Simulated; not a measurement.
**Bilayer GaSe: relaxation and tunnelling images**

Aim: relax bilayer GaSe, then simulate its STM images at several biases.

Computed with an electronic-structure code (DFT PBE+D3(BJ), scalar-relativistic, plane waves, PAW, unless a step's input says otherwise).

## Step 1: Starting point

Symmetry: P-3m1, No. 164, trigonal system. Conventional cell: a = 3.742 Å, b = 3.742 Å, c = 30.735 Å, α = 90.00°, β = 90.00°, γ = 120.00°. Se (site symmetry 3m) has 3 Ga at 2.48 Å as nearest neighbours. Around Ga (site symmetry 3m) lie 1 Ga at 2.32 Å and 3 Se at 2.48 Å.

Structure file:

```cif
data_structure
_symmetry_space_group_name_H-M 'P-3m1'
_symmetry_Int_Tables_number 164
_cell_length_a 3.7420
_cell_length_b 3.7420
_cell_length_c 30.7352
_cell_angle_alpha 90.000
_cell_angle_beta 90.000
_cell_angle_gamma 120.000
_cell_volume 372.71
loop_
_atom_site_label
_atom_site_type_symbol
_atom_site_symmetry_multiplicity
_atom_site_Wyckoff_symbol
_atom_site_fract_x
_atom_site_fract_y
_atom_site_fract_z
_atom_site_occupancy
Se1 Se 2 d 0.33333 0.66667 0.29282 1
Ga1 Ga 2 d 0.66667 0.33333 0.33271 1
Ga2 Ga 2 d 0.66667 0.33333 0.40832 1
Se2 Se 2 d 0.33333 0.66667 0.44821 1
```

Two layers cut from the bulk, bulk lattice in the plane.

## Step 2: Relaxing the atoms

input.yaml reads:

```yaml
crystal:
  lattice:
    - [3.74200127, 0.0, 0.0]
    - [-1.87100064, 3.24066816, 0.0]
    - [0.0, 0.0, 30.7352001963]
  atoms:
    - { symbol: Se, position: [0.33333333, 0.66666667, 0.2928238613] }
    - { symbol: Ga, position: [0.66666667, 0.33333333, 0.3327052711] }
    - { symbol: Ga, position: [0.66666667, 0.33333333, 0.4083245606] }
    - { symbol: Se, position: [0.33333333, 0.66666667, 0.4482059703] }
    - { symbol: Se, position: [0.66666667, 0.33333333, 0.5517940297] }
    - { symbol: Ga, position: [0.33333333, 0.66666667, 0.5916754394] }
    - { symbol: Ga, position: [0.33333333, 0.66666667, 0.6672947289] }
    - { symbol: Se, position: [0.66666667, 0.33333333, 0.7071761387] }
basis:
  ecutwfc: 420
  fft_grid_basis: typed
kpoints:
  mp_grid: { grid: [9, 9, 1] }
hamiltonian:
  xc: pbe
  dispersion: d3bj
scf:
  occupations: { method: gaussian, width: 0.05 }
output:
  forces: true
  eigenvalues: true
efield:
  axis: 3
  dipole_correction: true
  ramp_width: 0.04
relax:
  adjacent_minimum: "off"
  f_tol: 0.04
  max_steps: 40
```

Command:

```sh
dft run input.yaml --threads 2 --pin off --max-ram 4423MiB --backend cpu --events-out ev --progress --plain --runs-dir out
```

Log:

```text
Warning: RAYON_NUM_THREADS=2 ignored (pool sized by the plan → 2); use --threads N
Engine: dft, aarch64-unknown-linux-gnu
Pseudopotentials: kind: paw
Pseudopotential: Se, paw, valence charge 16, recommended cutoff 420 eV (normal), Se.paw
Pseudopotential: Ga, paw, valence charge 13, recommended cutoff 420 eV (normal), Ga.paw
Functional definition: PBE
  parameter kappa = 0.804
  parameter beta = 0.06672455060314922
  exchange = pbe_x(kappa = kappa, mu = beta*pi^2/3)
  correlation = pbe_c(beta = beta)
Crystal: 8 atoms, lattice volume = 372.713 Å³
Basis set: ecut = 420 eV, 7303 PW (Γ), exchange–correlation on 54×54×432 points (8 copies of the dense FFT grid, shifted against one another)
Bands: 70, of which v1, the nominal top of the filled ones, is band 58 counted from 1 (57 counted from 0)
Symmetry: 6 space group operations
k-points: 12 of 81 (time reversal used)
Non-local potential: Se, projectors of the file, l = 0: 2, l = 1: 2, l = 2: 3, l = 3: 1
Non-local potential: Ga, projectors of the file, l = 0: 2, l = 1: 2, l = 2: 3, l = 3: 1
PAW form: soft (Blöchl's): semilocal exchange-correlation on the pseudo side does not see the compensation charge
PAW one-centre angular grid: Se, 590 points (default); XC on 64 Gauss nodes
PAW one-centre angular grid: Ga, 590 points (default); XC on 64 Gauss nodes
Initial density: superposition of atomic densities (neutral atoms: chi_scale 0, normalization atom), corrected by the library's trained network
Initial wavefunctions: pseudopotential atomic-orbital guess
Functional: x = pbe(κ = 0.804, μ = 0.2195149727645171), c = pbe(β = 0.06672455060314922)
SCF iter   1: F=—  HF=-37014.979204 eV  |F-HF|=—  |Δ(HF+E_count)|=         —  Δρ=1.31e-3  dr2=1.56e-2  ethr=1.77e-3  p=0.000 e·Å  D=1.23e-13 V/Å  ΔV_dip=-0.00 eV  dr2_dipole=1.19e-8  V_vac-E_F(+/−)=4.82/4.82 eV  ⟨swp⟩=7.3  Hψ=3542  notcnv=0  defer=4
efield: sawtooth ramp at fractional position 0.9800 (placed from the atoms, in the widest stretch of the axis that holds none; the zero of the levels goes with the place), width 0.0400; the density the first Hamiltonian is built on has a dipole p = 0.000 e·Å; the dipole correction subtracts the counter field D = 1.23e-13 V/Å, which shifts the + side's vacuum level by -0.00 eV against the − side's; the planar-averaged density in the ramp window peaks in size at 4.4e-6 e/Å³
preconditioner: auto → Resta (q_TF=auto, 2.246 Å⁻¹)  ε∞=2.3  [insulator: Δε(μ)=1.870 eV  Ē_g=14.544 eV  σ=0.050 eV  W_gap=1.00  n_scr=86 (ndim 8)  ℏωp=16.8 eV  f_vac=0.494  D(μ)=0.00/eV (n_scr^D=0)  ε∞_Penn≈2.3  vacuum switching on, ρ_ref=1.5e-2 e/Å³]
SCF iter   2: F=—  HF=-37014.979452 eV  |F-HF|=—  |Δ(HF+E_count)|=   2.48e-4  Δρ=7.95e-4  dr2=1.09e-2  ethr=1.34e-5  p=0.000 e·Å  D=2.42e-5 V/Å  ΔV_dip=-0.00 eV  dr2_dipole=4.98e-8  V_vac-E_F(+/−)=4.67/4.67 eV  ⟨swp⟩=2.0  Hψ=1218  notcnv=0  defer=54
SCF iter   3: F=—  HF=-37014.978494 eV  |F-HF|=—  |Δ(HF+E_count)|=   9.58e-4  Δρ=4.73e-4  dr2=1.45e-3  ethr=9.43e-6  p=-0.000 e·Å  D=-5.99e-6 V/Å  ΔV_dip=0.00 eV  dr2_dipole=3.79e-9  V_vac-E_F(+/−)=4.72/4.72 eV  ⟨swp⟩=2.0  Hψ=885  notcnv=0  defer=54
SCF iter   4: F=—  HF=-37014.978581 eV  |F-HF|=—  |Δ(HF+E_count)|=   8.65e-5  Δρ=1.56e-4  dr2=1.55e-4  ethr=1.25e-6  p=0.000 e·Å  D=3.49e-6 V/Å  ΔV_dip=-0.00 eV  dr2_dipole=1.79e-9  V_vac-E_F(+/−)=4.67/4.67 eV  ⟨swp⟩=2.0  Hψ=880  notcnv=0  defer=54
iter 5 did not close the SCF: its close was put off for the readings that it lacked (scf_convergence_deferred on its scf_iter line)
SCF iter   5: F=-37014.978602 eV  HF=-37014.978597 eV  |F-HF|=5.47e-6  |Δ(HF+E_count)|=   1.61e-5  Δρ=5.30e-5  dr2=8.89e-6  ethr=1.34e-7  p=-0.000 e·Å  D=-4.65e-6 V/Å  ΔV_dip=0.00 eV  dr2_dipole=1.60e-9  V_vac-E_F(+/−)=4.66/4.66 eV  ⟨swp⟩=2.0  Hψ=962  notcnv=0  defer=58
SCF iter   6: F=-37014.978604 eV  HF=-37014.978604 eV  |F-HF|=6.59e-8  |Δ(HF+E_count)|=   7.34e-6  Δρ=1.64e-5  dr2=8.74e-7  ethr=7.66e-9  p=0.000 e·Å  D=1.28e-5 V/Å  ΔV_dip=-0.00 eV  dr2_dipole=1.51e-8  V_vac-E_F(+/−)=4.66/4.66 eV  ⟨swp⟩=10.1  Hψ=3967  notcnv=0
SCF 1 converged in 6 iterations: F = -37014.978604 eV  dr2 = 8.74e-7
relax step   1: F+E_penalty+E_count = -37014.97860428 eV  Δ(F+E_penalty+E_count) = +0.000e0 eV  max|allowed force component| = 1.236e0 eV/Å  Δτ_max = 0.0000 Å  (6 SCF iters, dr2 threshold 4.00e-5 eV, accepted)
Initial density: handed on by an earlier stage of this run
Initial wavefunctions: those handed on with the density
iter 1 solved again at ethr=5.63e-6 eV; its pass at ethr=3.10e-3 eV (dr2=6.53e-3 eV) is discarded
SCF iter   1: F=—  HF=-37015.093036 eV  |F-HF|=—  |Δ(HF+E_count)|=         —  Δρ=2.30e-3  dr2=6.35e-3  ethr=5.63e-6  p=0.000 e·Å  D=1.28e-5 V/Å  ΔV_dip=-0.00 eV  dr2_dipole=2.13e-8  V_vac-E_F(+/−)=4.63/4.63 eV  ⟨swp⟩=2.0  Hψ=2492  notcnv=0  defer=92
efield: sawtooth ramp at fractional position 0.9800 (handed on by an earlier solve), width 0.0400; the density the first Hamiltonian is built on has a dipole p = 0.000 e·Å; the dipole correction subtracts the counter field D = 1.28e-5 V/Å, which shifts the + side's vacuum level by -0.00 eV against the − side's; the planar-averaged density in the ramp window peaks in size at 4.4e-6 e/Å³
preconditioner: auto → Resta (q_TF=auto, 2.246 Å⁻¹)  ε∞=2.3  [insulator: Δε(μ)=1.713 eV  Ē_g=14.596 eV  σ=0.050 eV  W_gap=1.00  n_scr=86 (ndim 8)  ℏωp=16.8 eV  f_vac=0.493  D(μ)=0.00/eV (n_scr^D=0)  ε∞_Penn≈2.3  vacuum switching on, ρ_ref=1.5e-2 e/Å³]
SCF iter   2: F=—  HF=-37015.092767 eV  |F-HF|=—  |Δ(HF+E_count)|=   2.69e-4  Δρ=1.15e-3  dr2=1.74e-3  ethr=5.48e-6  p=-0.000 e·Å  D=-1.96e-5 V/Å  ΔV_dip=0.00 eV  dr2_dipole=2.83e-8  V_vac-E_F(+/−)=4.63/4.63 eV  ⟨swp⟩=1.5  Hψ=976  notcnv=0  defer=92
SCF iter   3: F=—  HF=-37015.093069 eV  |F-HF|=—  |Δ(HF+E_count)|=   3.02e-4  Δρ=2.30e-4  dr2=1.04e-3  ethr=1.50e-6  p=0.000 e·Å  D=9.58e-5 V/Å  ΔV_dip=-0.00 eV  dr2_dipole=9.12e-7  V_vac-E_F(+/−)=4.62/4.62 eV  ⟨swp⟩=2.0  Hψ=1204  notcnv=0  defer=92
SCF iter   4: F=—  HF=-37015.092887 eV  |F-HF|=—  |Δ(HF+E_count)|=   1.82e-4  Δρ=8.12e-5  dr2=9.29e-5  ethr=9.01e-7  p=-0.000 e·Å  D=-3.71e-5 V/Å  ΔV_dip=0.00 eV  dr2_dipole=1.15e-7  V_vac-E_F(+/−)=4.64/4.64 eV  ⟨swp⟩=2.0  Hψ=1195  notcnv=0  defer=92
SCF iter   5: F=-37015.092884 eV  HF=-37015.092885 eV  |F-HF|=5.27e-7  |Δ(HF+E_count)|=   2.64e-6  Δρ=5.02e-5  dr2=8.98e-6  ethr=8.00e-8  p=0.000 e·Å  D=8.80e-6 V/Å  ΔV_dip=-0.00 eV  dr2_dipole=1.15e-8  V_vac-E_F(+/−)=4.63/4.63 eV  ⟨swp⟩=11.5  Hψ=3856  notcnv=0
SCF 2 converged in 5 iterations: F = -37015.092884 eV  dr2 = 8.98e-6
relax step   2: F+E_penalty+E_count = -37015.09288420 eV  Δ(F+E_penalty+E_count) = -1.143e-1 eV  max|allowed force component| = 2.212e-1 eV/Å  Δτ_max = 0.0418 Å  (5 SCF iters, dr2 threshold 9.54e-5 eV, accepted)
SCF iter   1: F=—  HF=-37015.104260 eV  |F-HF|=—  |Δ(HF+E_count)|=         —  Δρ=1.90e-3  dr2=7.40e-3  ethr=6.00e-5  p=0.000 e·Å  D=8.80e-6 V/Å  ΔV_dip=-0.00 eV  dr2_dipole=9.55e-9  V_vac-E_F(+/−)=4.65/4.65 eV  ⟨swp⟩=3.5  Hψ=1696  notcnv=0  defer=92
efield: sawtooth ramp at fractional position 0.9800 (handed on by an earlier solve), width 0.0400; the density the first Hamiltonian is built on has a dipole p = 0.000 e·Å; the dipole correction subtracts the counter field D = 8.80e-6 V/Å, which shifts the + side's vacuum level by -0.00 eV against the − side's; the planar-averaged density in the ramp window peaks in size at 1.7e-5 e/Å³
preconditioner: auto → Resta (q_TF=auto, 2.246 Å⁻¹)  ε∞=2.3  [insulator: Δε(μ)=1.688 eV  Ē_g=14.551 eV  σ=0.050 eV  W_gap=1.00  n_scr=86 (ndim 8)  ℏωp=16.8 eV  f_vac=0.489  D(μ)=0.00/eV (n_scr^D=0)  ε∞_Penn≈2.3  vacuum switching on, ρ_ref=1.5e-2 e/Å³]
SCF iter   2: F=—  HF=-37015.103921 eV  |F-HF|=—  |Δ(HF+E_count)|=   3.39e-4  Δρ=9.05e-4  dr2=2.06e-3  ethr=6.38e-6  p=-0.000 e·Å  D=-1.29e-5 V/Å  ΔV_dip=0.00 eV  dr2_dipole=1.40e-8  V_vac-E_F(+/−)=4.69/4.69 eV  ⟨swp⟩=1.8  Hψ=1027  notcnv=0  defer=92
SCF iter   3: F=—  HF=-37015.104125 eV  |F-HF|=—  |Δ(HF+E_count)|=   2.04e-4  Δρ=5.04e-4  dr2=1.92e-3  ethr=1.77e-6  p=0.000 e·Å  D=1.72e-5 V/Å  ΔV_dip=-0.00 eV  dr2_dipole=3.36e-8  V_vac-E_F(+/−)=4.64/4.64 eV  ⟨swp⟩=2.0  Hψ=888  notcnv=0  defer=92
SCF iter   4: F=—  HF=-37015.104038 eV  |F-HF|=—  |Δ(HF+E_count)|=   8.74e-5  Δρ=1.28e-4  dr2=2.89e-4  ethr=1.65e-6  p=-0.000 e·Å  D=-1.09e-5 V/Å  ΔV_dip=0.00 eV  dr2_dipole=9.24e-9  V_vac-E_F(+/−)=4.66/4.66 eV  ⟨swp⟩=2.0  Hψ=864  notcnv=0  defer=92
SCF iter   5: F=—  HF=-37015.104015 eV  |F-HF|=—  |Δ(HF+E_count)|=   2.32e-5  Δρ=4.82e-5  dr2=6.56e-6  ethr=2.49e-7  p=0.000 e·Å  D=6.55e-7 V/Å  ΔV_dip=-0.00 eV  dr2_dipole=3.64e-10  V_vac-E_F(+/−)=4.65/4.65 eV  ⟨swp⟩=2.0  Hψ=891  notcnv=0  defer=92
SCF iter   6: F=-37015.104017 eV  HF=-37015.104018 eV  |F-HF|=6.12e-7  |Δ(HF+E_count)|=   2.97e-6  Δρ=1.75e-5  dr2=9.05e-7  ethr=2.64e-9  p=-0.000 e·Å  D=-8.25e-6 V/Å  ΔV_dip=0.00 eV  dr2_dipole=4.90e-9  V_vac-E_F(+/−)=4.65/4.65 eV  ⟨swp⟩=12.6  Hψ=4192  notcnv=0
SCF 3 converged in 6 iterations: F = -37015.104017 eV  dr2 = 9.05e-7
relax step   3: F+E_penalty+E_count = -37015.10401706 eV  Δ(F+E_penalty+E_count) = -1.113e-2 eV  max|allowed force component| = 1.482e-2 eV/Å  Δτ_max = 0.0458 Å  (6 SCF iters, dr2 threshold 3.06e-6 eV, accepted)
iter 1 solved again at ethr=7.77e-10 eV; its pass at ethr=3.10e-3 eV (dr2=9.01e-7 eV) is discarded
SCF iter   1: F=—  HF=-37015.104044 eV  |F-HF|=—  |Δ(HF+E_count)|=         —  Δρ=1.75e-5  dr2=9.02e-7  ethr=7.77e-10  p=-0.000 e·Å  D=-8.25e-6 V/Å  ΔV_dip=0.00 eV  dr2_dipole=4.91e-9  V_vac-E_F(+/−)=4.65/4.65 eV  ⟨swp⟩=1.0  Hψ=2040  notcnv=0
efield: sawtooth ramp at fractional position 0.9800 (handed on by an earlier solve), width 0.0400; the density the first Hamiltonian is built on has a dipole p = -0.000 e·Å; the dipole correction subtracts the counter field D = -8.25e-6 V/Å, which shifts the + side's vacuum level by +0.00 eV against the − side's; the planar-averaged density in the ramp window peaks in size at 1.7e-5 e/Å³
preconditioner: auto → Resta (q_TF=auto, 2.246 Å⁻¹)  ε∞=2.3  [insulator: Δε(μ)=1.693 eV  Ē_g=14.543 eV  σ=0.050 eV  W_gap=1.00  n_scr=86 (ndim 8)  ℏωp=16.8 eV  f_vac=0.490  D(μ)=0.00/eV (n_scr^D=0)  ε∞_Penn≈2.3  vacuum switching on, ρ_ref=1.5e-2 e/Å³]
SCF iter   2: F=—  HF=-37015.104018 eV  |F-HF|=—  |Δ(HF+E_count)|=   2.69e-5  Δρ=7.60e-6  dr2=3.25e-7  ethr=7.77e-10  p=0.000 e·Å  D=7.30e-6 V/Å  ΔV_dip=-0.00 eV  dr2_dipole=7.22e-9  V_vac-E_F(+/−)=4.65/4.65 eV  ⟨swp⟩=2.0  Hψ=1444  notcnv=0
SCF iter   3: F=—  HF=-37015.104018 eV  |F-HF|=—  |Δ(HF+E_count)|=   8.38e-8  Δρ=4.86e-6  dr2=1.45e-7  ethr=2.80e-10  p=-0.000 e·Å  D=-9.38e-6 V/Å  ΔV_dip=0.00 eV  dr2_dipole=6.52e-9  V_vac-E_F(+/−)=4.65/4.65 eV  ⟨swp⟩=2.0  Hψ=1204  notcnv=0
SCF iter   4: F=—  HF=-37015.104018 eV  |F-HF|=—  |Δ(HF+E_count)|=   9.87e-8  Δρ=3.31e-6  dr2=1.86e-7  ethr=8.62e-11  p=0.000 e·Å  D=1.37e-5 V/Å  ΔV_dip=-0.00 eV  dr2_dipole=2.21e-8  V_vac-E_F(+/−)=4.65/4.65 eV  ⟨swp⟩=5.9  Hψ=3003  notcnv=0
SCF iter   5: F=-37015.104018 eV  HF=-37015.104018 eV  |F-HF|=9.39e-10  |Δ(HF+E_count)|=   4.82e-9  Δρ=7.62e-7  dr2=6.03e-9  ethr=8.62e-11  p=-0.000 e·Å  D=-1.78e-6 V/Å  ΔV_dip=0.00 eV  dr2_dipole=2.73e-11  V_vac-E_F(+/−)=4.65/4.65 eV  ⟨swp⟩=3.8  Hψ=2781  notcnv=0
SCF 4 converged in 5 iterations: F = -37015.104018 eV  dr2 = 6.03e-9
relax step   4: F+E_penalty+E_count = -37015.10401779 eV  Δ(F+E_penalty+E_count) = -7.378e-7 eV  max|allowed force component| = 1.500e-2 eV/Å  Δτ_max = 0.0000 Å  (5 SCF iters, accepted)
SCF converged after 5 iterations
Free energy (F): -37015.104018 eV
Harris-Foulkes:  -37015.104018 eV  (|F-HF|=9.39e-10)
Internal energy: -37015.104018 eV  (E = F + TS)
E sigma→0 (E₀):  -37015.104018 eV
Fermi energy:    1.846355 eV
Dipole field:    D = 0.000003 V/Å  (p = 0.000007 e·Å, saw-weighted, corrected)
Work function:   Φ+ = 4.6511 eV   Φ− = 4.6512 eV
Levels:          The Fermi level and band energies are counted from a zero that moves with the ramp; work functions are not
--- Per-component energies (eV) ---
  E_band       = -2541.226843
  E_kinetic    = 936.193697
  E_local      = -144968.405017  (includes V_loc(G=0)·N_el)
  E_nonlocal   = -684.607756
  E_hartree    = 71783.497722
  E_xc         = -692.925467
  E_vxc        = -624.071271  (∫ρ·V_xc dr)
  E_paw        = -15599.514362  (= ΣΔE_a)
  E_vpaw       = -767.333750  (= ΣTr[D̂ρ^β])
  E_aug_tail   = -0.002753  (compensation charges beyond the density's cutoff)
  E_efield     = 0.000000  (sawtooth field / dipole correction)
  E_vefield    = -0.000000  (∫n·V_field dr)
  E_ewald      = 52212.728228
  E_disp       = -2.068309  (pairwise vdW)
  E_smearing   = -0.000000  (= −TS)
  E_closure    = 0.000000  (closes the sum)
  Σ components = -37015.104018   (vs F -37015.104018, Δ=0.00e0)
--- Forces (eV/Å), atoms counted from 1 ---
  atom   1  Se     0.00000000     0.00000000     0.01069850
  atom   2  Ga     0.00000000    -0.00000000    -0.01492236
  atom   3  Ga     0.00000000    -0.00000000     0.00855337
  atom   4  Se     0.00000000     0.00000000    -0.01470943
  atom   5  Se     0.00000000    -0.00000000     0.01463450
  atom   6  Ga     0.00000000     0.00000000    -0.00847471
  atom   7  Ga     0.00000000     0.00000000     0.01499898
  atom   8  Se     0.00000000    -0.00000000    -0.01077413
  max |Σ_I F_I| component: 4.72e-6 eV/Å
--- Band table (eV; the first three rows and the last of 12) ---
  k-point 0: bands = ["-46.2323", "-46.2323", "-46.2323", "-46.2323", "-46.1976", "-46.1976", "-46.1975", "-46.1975", "-46.1968", "-46.1968", "-46.1967", "-46.1967", "-46.1839", "-46.1838", "-46.1602", "-46.1602", "-46.1602", "-46.1602", "-46.1466", "-46.1465", "-13.6612", "-13.6610", "-13.5399", "-13.5399", "-13.5398", "-13.5398", "-13.4832", "-13.4832", "-13.4832", "-13.4832", "-13.4729", "-13.4729", "-13.4729", "-13.4729", "-13.3253", "-13.3231", "-13.3231", "-13.3230", "-13.3230", "-13.3194", "-12.7480", "-12.6160", "-12.4793", "-12.3854", "-5.5808", "-5.3657", "-3.0611", "-2.4974", "0.1448", "0.1448", "0.1604", "0.2382", "0.2382", "0.3148", "0.3148", "0.3628", "0.3628", "0.9553", "2.6914", "3.2450", "3.8030", "3.8513", "5.5394", "5.5394", "5.5868", "5.5868", "6.0665", "6.1043", "6.8954", "6.9283"]
  k-point 1: bands = ["-46.2323", "-46.2323", "-46.2322", "-46.2322", "-46.1976", "-46.1975", "-46.1975", "-46.1975", "-46.1969", "-46.1969", "-46.1967", "-46.1967", "-46.1839", "-46.1838", "-46.1603", "-46.1602", "-46.1602", "-46.1602", "-46.1466", "-46.1465", "-13.6628", "-13.6622", "-13.5758", "-13.5722", "-13.5382", "-13.5381", "-13.5176", "-13.5151", "-13.4798", "-13.4797", "-13.4794", "-13.4793", "-13.4683", "-13.4683", "-13.3553", "-13.3528", "-13.3240", "-13.3239", "-13.2769", "-13.2763", "-12.5984", "-12.4707", "-12.3446", "-12.2543", "-5.4970", "-5.3070", "-3.0218", "-2.5853", "-0.8179", "-0.6663", "-0.5779", "-0.4655", "-0.0698", "0.0331", "0.1250", "0.1854", "0.4102", "0.9987", "3.4573", "3.7949", "4.3535", "4.4467", "5.1496", "5.2595", "5.7643", "5.7897", "6.1716", "6.2447", "6.5745", "6.7271"]
  k-point 2: bands = ["-46.2323", "-46.2323", "-46.2320", "-46.2319", "-46.1976", "-46.1975", "-46.1973", "-46.1972", "-46.1969", "-46.1969", "-46.1968", "-46.1967", "-46.1837", "-46.1837", "-46.1603", "-46.1603", "-46.1602", "-46.1602", "-46.1464", "-46.1464", "-13.6834", "-13.6798", "-13.6203", "-13.6168", "-13.5860", "-13.5822", "-13.5356", "-13.5355", "-13.4861", "-13.4861", "-13.4688", "-13.4688", "-13.4557", "-13.4556", "-13.3674", "-13.3662", "-13.3263", "-13.3263", "-13.2414", "-13.2413", "-12.2156", "-12.0959", "-11.9895", "-11.9090", "-5.3408", "-5.2460", "-3.2147", "-3.1932", "-2.1906", "-1.9388", "-1.6361", "-1.1008", "-0.5259", "-0.4126", "-0.2894", "-0.2115", "0.4253", "0.7510", "3.6078", "3.7840", "3.9375", "4.0033", "5.8429", "5.8809", "5.9978", "6.0569", "6.1177", "6.2933", "6.7667", "6.8357"]
  k-point 11: bands = ["-46.2318", "-46.2318", "-46.2318", "-46.2317", "-46.1972", "-46.1971", "-46.1971", "-46.1970", "-46.1970", "-46.1969", "-46.1969", "-46.1968", "-46.1834", "-46.1834", "-46.1604", "-46.1604", "-46.1603", "-46.1603", "-46.1461", "-46.1461", "-13.7531", "-13.7531", "-13.6760", "-13.6759", "-13.6239", "-13.6239", "-13.5503", "-13.5501", "-13.4802", "-13.4802", "-13.4599", "-13.4599", "-13.4381", "-13.4381", "-13.3561", "-13.3561", "-13.3493", "-13.3491", "-13.2016", "-13.2016", "-11.0086", "-11.0086", "-10.9149", "-10.9148", "-5.8526", "-5.8526", "-4.8597", "-4.8597", "-3.2396", "-3.1086", "-2.8240", "-2.6964", "-1.5147", "-1.5147", "-0.9801", "-0.9801", "-0.6377", "-0.6377", "3.0365", "3.3536", "4.0277", "4.0278", "5.3617", "5.3618", "5.7886", "6.5077", "7.5793", "7.5793", "8.9367", "8.9368"]
--- Relaxed structure (4 steps of the walk, 4 accepted, 0 SCFs on fresh bases) ---
  F+E_penalty+E_count = -37015.10401779 eV   max|allowed force component| = 1.500e-2 eV/Å
  atoms:
    - { symbol: Se, position: [0.3333333333333333, 0.6666666666666665, 0.2912934434711264] }
    - { symbol: Ga, position: [0.6666666666666665, 0.3333333333333333, 0.3301840245838217] }
    - { symbol: Ga, position: [0.6666666666666665, 0.3333333333333333, 0.40965862162040584] }
    - { symbol: Se, position: [0.3333333333333333, 0.6666666666666665, 0.4484548548348782] }
    - { symbol: Se, position: [0.6666666666666665, 0.3333333333333333, 0.5515452869396099] }
    - { symbol: Ga, position: [0.3333333333333333, 0.6666666666666665, 0.5903412310988708] }
    - { symbol: Ga, position: [0.3333333333333333, 0.6666666666666665, 0.6698158333375547] }
    - { symbol: Se, position: [0.6666666666666665, 0.3333333333333333, 0.7087067041137322] }
```

It took 59 s on 2 threads of Arm Neoverse V2, shared host; peak memory 0.73 GiB.

The steps of the relaxation:

| step | energy from step 1 (eV/cell) | largest force component (eV/Å) |
| --- | --- | --- |
| 1 | 0.0000 | 1.2356 |
| 2 | -0.1143 | 0.2212 |
| 3 | -0.1254 | 0.0148 |
| 4 | -0.1254 | 0.0150 |

Step 1 is the start.

A dipole layer in the vacuum cancels the field that periodic copies would set up if the slab's two faces differ.

From the log: gap on the mesh 1.69 eV.

[end of part 1 of 2]
